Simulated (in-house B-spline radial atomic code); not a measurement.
# Rf⁶⁶⁺: excited configurations

Aim: the energies of several excited configurations of Rf⁶⁶⁺ above a reference configuration, each from its own self-consistent run.

Program: in-house B-spline radial atomic code version 1. Level of theory: Dirac-Hartree-Fock, average of configuration, Fermi nucleus, basis-set limit. These are calculated values, not measurements, unless marked.

### 1 The atom as given

```
element       : rutherfordium (Z = 104)
charge        : +66
electrons     : 38
configuration : [Kr] 4d2
Hamiltonian   : Dirac-Coulomb
nucleus       : Fermi, rms radius 5.953 fm
```

Outer shells as boxes (Hund's rule):

[Kr] 4d2
```
[Kr] core
4d [↑ ][↑ ][  ][  ][  ]
```

The boxes draw the filling by Hund's rule, which heavy ions in jj coupling don't follow; these runs average over all states of the configuration.

Settings, as recorded:

```ini
Z = 104
electrons = 38.0
configuration = [Kr] 4d2
hamiltonian = dirac
method = hf
spin_polarised = False
nucleus = fermi
rms_radius = 5.953235317554127
mass_number = 267
atomic_mass = 267.121787
speed_of_light = 137.035999084
```

The reference is known from an earlier run: -34934.340052 hartree in all. Up to eight levels, counted from the top:

| orbital | occupation | energy (eV) | <r> (bohr) |
| --- | --- | --- | --- |
| 3p3/2 | 4 | -9996.96 | 0.1315 |
| 3d3/2 | 4 | -9338.29 | 0.1127 |
| 3d5/2 | 6 | -9005.89 | 0.1183 |
| 4s1/2 | 2 | -5775.05 | 0.2419 |
| 4p1/2 | 2 | -5561.97 | 0.2365 |
| 4p3/2 | 4 | -4959.27 | 0.2656 |
| 4d3/2 | 0.8 | -4676.50 | 0.2521 |
| 4d5/2 | 1.2 | -4562.71 | 0.2597 |

### 2 [Ar] 3d10 4s2 4p5 4d2 7s1

Settings: those of step 1 with these lines changed.

```diff
@@ -2,3 +2,3 @@
 electrons = 38.0
-configuration = [Kr] 4d2
+configuration = [Ar] 3d10 4s2 4p5 4d2 7s1
 hamiltonian = dirac
```

Results of the run (chosen fields of its result record, rounded):

```text
{
  "status": "converged",
  "iterations": 8,
  "energy [hartree]": {"total": -34801.5786175, "kinetic": 47296.6613395, "nuclear": -87410.9562791, "coulomb": 5722.33249481, "exact_exchange": -409.616172834},
  "breit [hartree]": {"gaunt": 63.05299, "retardation": -6.315074, "frequency_dependence": -1.808571},
  "qed [hartree]": {"self_energy": 59.24833, "uehling": -18.24755, "wichmann_kroll": 1.096496},
  "recoil [hartree]": 0.04029299,
  "total_with_corrections [hartree]": -34704.511704,
  "orbitals [hartree, bohr; first row names the columns]": [
    ["name", "occ", "eps", "<r>"],
    ["1s1/2", 2.0, -5964.1097, 0.011244],
    ["2s1/2", 2.0, -1301.4389, 0.046185],
    ["2p1/2", 2.0, -1265.283, 0.036639],
    ["2p3/2", 4.0, -1000.2189, 0.048563],
    ["3s1/2", 2.0, -451.86226, 0.11971],
    ["3p1/2", 2.0, -435.63518, 0.11154],
    ["3p3/2", 4.0, -370.01437, 0.13152],
    ["3d3/2", 4.0, -345.94332, 0.11255],
    ["3d5/2", 6.0, -333.69824, 0.1182],
    ["4s1/2", 2.0, -214.03173, 0.2412],
    ["4p1/2", 1.6667, -206.44257, 0.23574],
    ["4p3/2", 3.3333, -184.16418, 0.26457],
    ["4d3/2", 0.8, -173.75763, 0.25115],
    ["4d5/2", 1.2, -169.54334, 0.25866],
    ["7s1/2", 1.0, -56.835213, 0.885]
  ],
  "sum_r [bohr^k]": {"-1": 840.9152, "1": 5.683911, "2": 1.845601},
  "energy_minus_base [hartree]": 132.761435,
  "energy_minus_base_with_corrections [hartree]": 132.503488
}
```

Wall time 0.61 s (1 thread, shared host).

energy_minus_base is the energy less that of the reference run.

### 3 Configuration [Kr] 4d1 7g1

Settings: those of step 2 with these lines changed.

```diff
@@ -2,3 +2,3 @@
 electrons = 38.0
-configuration = [Ar] 3d10 4s2 4p5 4d2 7s1
+configuration = [Kr] 4d1 7g1
 hamiltonian = dirac
```

From the record:

```text
{
  "status": "converged",
  "iterations": 8,
  "energy [hartree]": {"total": -34811.8075414, "kinetic": 47325.2103296, "nuclear": -87448.4531392, "coulomb": 5724.47940497, "exact_exchange": -413.044136746},
  "breit [hartree]": {"gaunt": 63.18905, "retardation": -6.329964, "frequency_dependence": -1.824791},
  "qed [hartree]": {"self_energy": 59.25755, "uehling": -18.24231, "wichmann_kroll": 1.096399},
  "recoil [hartree]": 0.04029389,
  "total_with_corrections [hartree]": -34714.6213187,
  "orbitals [hartree, bohr; first row names the columns]": [
    ["name", "occ", "eps", "<r>"],
    ["1s1/2", 2.0, -5963.8261, 0.011245],
    ["2s1/2", 2.0, -1301.4934, 0.046187],
    ["2p1/2", 2.0, -1265.3161, 0.036638],
    ["2p3/2", 4.0, -1000.3028, 0.048561],
    ["3s1/2", 2.0, -451.9259, 0.1197],
    ["3p1/2", 2.0, -435.73917, 0.11144],
    ["3p3/2", 4.0, -370.09425, 0.13136],
    ["3d3/2", 4.0, -345.99364, 0.11254],
    ["3d5/2", 6.0, -333.74212, 0.11819],
    ["4s1/2", 2.0, -214.23236, 0.24123],
    ["4p1/2", 2.0, -206.39141, 0.23583],
    ["4p3/2", 4.0, -184.09235, 0.26474],
    ["4d3/2", 0.4, -173.88784, 0.25111],
    ["4d5/2", 0.6, -169.66985, 0.25865],
    ["7g7/2", 0.44444, -46.837604, 0.9205],
    ["7g9/2", 0.55556, -46.735999, 0.92308]
  ],
  "sum_r [bohr^k]": {"-1": 841.2755, "1": 5.720025, "2": 1.934246},
  "energy_minus_base [hartree]": 122.532511,
  "energy_minus_base_with_corrections [hartree]": 122.393873
}
```

Wall time 0.83 s (1 thread, shared host).

Radial density 4πr²n(r) and radial functions P(r) = rR(r):

```csv
r (bohr),4πr²n,4d5/2,7g9/2
0.00124,58.35,0.0001,0.0000
0.00187,88.05,0.0004,0.0000
0.00284,124.6,0.0014,0.0000
0.00429,158.5,0.0043,0.0000
0.00649,175.4,0.0134,0.0000
0.00982,165.6,0.0398,0.0000
0.0149,150.4,0.1126,0.0000
0.0225,173.1,0.2882,0.0003
0.0340,204.8,0.6467,0.0020
0.0514,169.0,1.1748,0.0115
0.0778,169.6,1.4706,0.0559
0.118,171.4,0.6524,0.2195
0.178,74.71,-1.3091,0.5970
0.269,51.61,-2.2381,0.8215
0.408,7.722,-1.0271,-0.2318
0.617,0.6365,-0.1126,-0.7621
0.933,1.498,-0.0016,1.2202
1.41,0.3190,0.0000,0.5675
2.14,0.0001769,0.0000,0.0134
3.23,7.110e-11,0.0000,0.0000
```

On the record's full grid the radial density has clear maxima near r = 0.0065, 0.034, 0.096, 0.93 bohr.

X-ray form factor of the spherical density:

```csv
sinθ/λ (1/Å),f (electrons)
0,38.000
0.1,37.860
0.2,37.462
0.3,36.871
0.4,36.159
0.6,34.596
0.8,32.915
1,31.011
1.4,26.715
1.8,22.719
2.5,17.318
4,10.750
6,6.253
```

### 4 [Kr] 4d1 8s1

Settings: those of step 3 with these lines changed.

```diff
@@ -2,3 +2,3 @@
 electrons = 38.0
-configuration = [Kr] 4d1 7g1
+configuration = [Kr] 4d1 8s1
 hamiltonian = dirac
```

From the record:

```text
{
  "status": "converged",
  "iterations": 8,
  "energy [hartree]": {"total": -34807.3249929, "kinetic": 47328.4665287, "nuclear": -87436.721177, "coulomb": 5714.05014548, "exact_exchange": -413.120490053},
  "breit [hartree]": {"gaunt": 63.21703, "retardation": -6.333899, "frequency_dependence": -1.824406},
  "qed [hartree]": {"self_energy": 59.28548, "uehling": -18.25135, "wichmann_kroll": 1.096897},
  "recoil [hartree]": 0.04027294,
  "total_with_corrections [hartree]": -34710.0949763,
  "orbitals [hartree, bohr; first row names the columns]": [
    ["name", "occ", "eps", "<r>"],
    ["1s1/2", 2.0, -5964.0279, 0.011245],
    ["2s1/2", 2.0, -1301.7529, 0.046188],
    ["2p1/2", 2.0, -1265.558, 0.036639],
    ["2p3/2", 4.0, -1000.5589, 0.048562],
    ["3s1/2", 2.0, -452.23363, 0.1197],
    ["3p1/2", 2.0, -436.03645, 0.11145],
    ["3p3/2", 4.0, -370.39857, 0.13136],
    ["3d3/2", 4.0, -346.29025, 0.11255],
    ["3d5/2", 6.0, -334.04115, 0.11819],
    ["4s1/2", 2.0, -214.53776, 0.24119],
    ["4p1/2", 2.0, -206.6907, 0.2358],
    ["4p3/2", 4.0, -184.38394, 0.2647],
    ["4d3/2", 0.4, -174.18031, 0.25106],
    ["4d5/2", 0.6, -169.96066, 0.2586],
    ["8s1/2", 1.0, -42.298464, 1.1886]
  ],
  "sum_r [bohr^k]": {"-1": 841.1629, "1": 5.986396, "2": 2.545477},
  "energy_minus_base [hartree]": 127.015059,
  "energy_minus_base_with_corrections [hartree]": 126.920216
}
```

Run time: 0.58 s. Hardware: 1 thread, shared host.

### 5 [Kr] 4d1 6d1

Settings: those of step 4 with these lines changed.

```diff
@@ -2,3 +2,3 @@
 electrons = 38.0
-configuration = [Kr] 4d1 8s1
+configuration = [Kr] 4d1 6d1
 hamiltonian = dirac
```

From the record:

```text
{
  "status": "converged",
  "iterations": 14,
  "energy [hartree]": {"total": -34834.7603557, "kinetic": 47349.5902106, "nuclear": -87513.7967476, "coulomb": 5742.72014188, "exact_exchange": -413.273960445},
  "breit [hartree]": {"gaunt": 63.23346, "retardation": -6.338814, "frequency_dependence": -1.824819},
  "qed [hartree]": {"self_energy": 59.2572, "uehling": -18.24173, "wichmann_kroll": 1.096364},
  "recoil [hartree]": 0.04026791,
  "total_with_corrections [hartree]": -34737.5384165,
  "orbitals [hartree, bohr; first row names the columns]": [
    ["name", "occ", "eps", "<r>"],
    ["1s1/2", 2.0, -5963.1908, 0.011245],
    ["2s1/2", 2.0, -1300.8933, 0.046189],
    ["2p1/2", 2.0, -1264.704, 0.03664],
    ["2p3/2", 4.0, -999.70867, 0.048563],
    ["3s1/2", 2.0, -451.44922, 0.11972],
    ["3p1/2", 2.0, -435.2504, 0.11146],
    ["3p3/2", 4.0, -369.63261, 0.13138],
    ["3d3/2", 4.0, -345.50657, 0.11257],
    ["3d5/2", 6.0, -333.26329, 0.11822],
    ["4s1/2", 2.0, -213.85337, 0.24128],
    ["4p1/2", 2.0, -206.00972, 0.23589],
    ["4p3/2", 4.0, -183.72235, 0.26482],
    ["4d3/2", 0.4, -170.80396, 0.25223],
    ["4d5/2", 0.6, -166.48508, 0.26013],
    ["6d3/2", 0.4, -73.115432, 0.66995],
    ["6d5/2", 0.6, -72.1552, 0.68062]
  ],
  "sum_r [bohr^k]": {"-1": 841.9038, "1": 5.4768, "2": 1.489222},
  "energy_minus_base [hartree]": 99.5796964,
  "energy_minus_base_with_corrections [hartree]": 99.4767757
}
```

It took 0.88 s on 1 thread, shared host.

### 6 Configuration [Ar] 3d10 4s2 4p5 4d3

Settings: those of step 5 with these lines changed.

```diff
@@ -2,3 +2,3 @@
 electrons = 38.0
-configuration = [Kr] 4d1 6d1
+configuration = [Ar] 3d10 4s2 4p5 4d3
 hamiltonian = dirac
```

From the record:

```text
{
  "status": "converged",
  "iterations": 8,
  "energy [hartree]": {"total": -34913.9457607, "kinetic": 47399.7389955, "nuclear": -87724.7650967, "coulomb": 5823.93511925, "exact_exchange": -412.854778793},
  "breit [hartree]": {"gaunt": 63.18503, "retardation": -6.340307, "frequency_dependence": -1.809224},
  "qed [hartree]": {"self_energy": 59.19828, "uehling": -18.23008, "wichmann_kroll": 1.095519},
  "recoil [hartree]": 0.04027281,
  "total_with_corrections [hartree]": -34816.8062652,
  "orbitals [hartree, bohr; first row names the columns]": [
    ["name", "occ", "eps", "<r>"],
    ["1s1/2", 2.0, -5960.912, 0.011244],
    ["2s1/2", 2.0, -1298.2564, 0.04619],
    ["2p1/2", 2.0, -1262.0893, 0.036642],
    ["2p3/2", 4.0, -997.06622, 0.048571],
    ["3s1/2", 2.0, -449.10678, 0.1198],
    ["3p1/2", 2.0, -432.84786, 0.11163],
    ["3p3/2", 4.0, -367.3392, 0.13166],
    ["3d3/2", 4.0, -343.17672, 0.11267],
    ["3d5/2", 6.0, -330.96334, 0.11834],
    ["4s1/2", 2.0, -212.03048, 0.24185],
    ["4p1/2", 1.6667, -204.46254, 0.23641],
    ["4p3/2", 3.3333, -182.33512, 0.26543],
    ["4d3/2", 1.2, -171.7457, 0.25218],
    ["4d5/2", 1.8, -167.56762, 0.25976]
  ],
  "sum_r [bohr^k]": {"-1": 843.9321, "1": 5.065255, "2": 1.052206},
  "energy_minus_base [hartree]": 20.3942914,
  "energy_minus_base_with_corrections [hartree]": 20.208927
}
```

It took 0.52 s on 1 thread, shared host.

### 7 The excitation energies

| net move | configuration | energy above the reference (eV) | with Breit, QED, recoil (eV) | largest <r> (bohr) |
| --- | --- | --- | --- | --- |
| 4p → 4d | [Ar] 3d10 4s2 4p5 4d3 | 554.96 | 549.91 | 0.265 |
| 4d → 6d | [Kr] 4d1 6d1 | 2709.70 | 2706.90 | 0.681 |
| 4d → 7g | [Kr] 4d1 7g1 | 3334.28 | 3330.51 | 0.923 |
| 4d → 8s | [Kr] 4d1 8s1 | 3456.26 | 3453.68 | 1.19 |
| 4p → 7s | [Ar] 3d10 4s2 4p5 4d2 7s1 | 3612.62 | 3605.60 | 0.885 |

Quantum defects of the promoted electron, δ = n − ζ/√(−2ε) with ζ = 67 and ε its orbital energy in hartree:

| promotion | δ |
| --- | --- |
| 4d → 6d | 0.437 |
| 4d → 7g | 0.073 |
| 4d → 8s | 0.716 |
| 4p → 7s | 0.716 |

The lowest of them is 4p → 4d at 554.96 eV and the highest 4p → 7s at 3612.62 eV. Of those tabulated, the defect is largest for 7s (0.72) and least for 7g (0.07); at this charge much of the defect is relativistic. Two partly filled shells share a symmetry and can mix in the average, which may lower the energy, for: 4d → 6d. These are averages over configurations, without correlation, not spectroscopic levels.
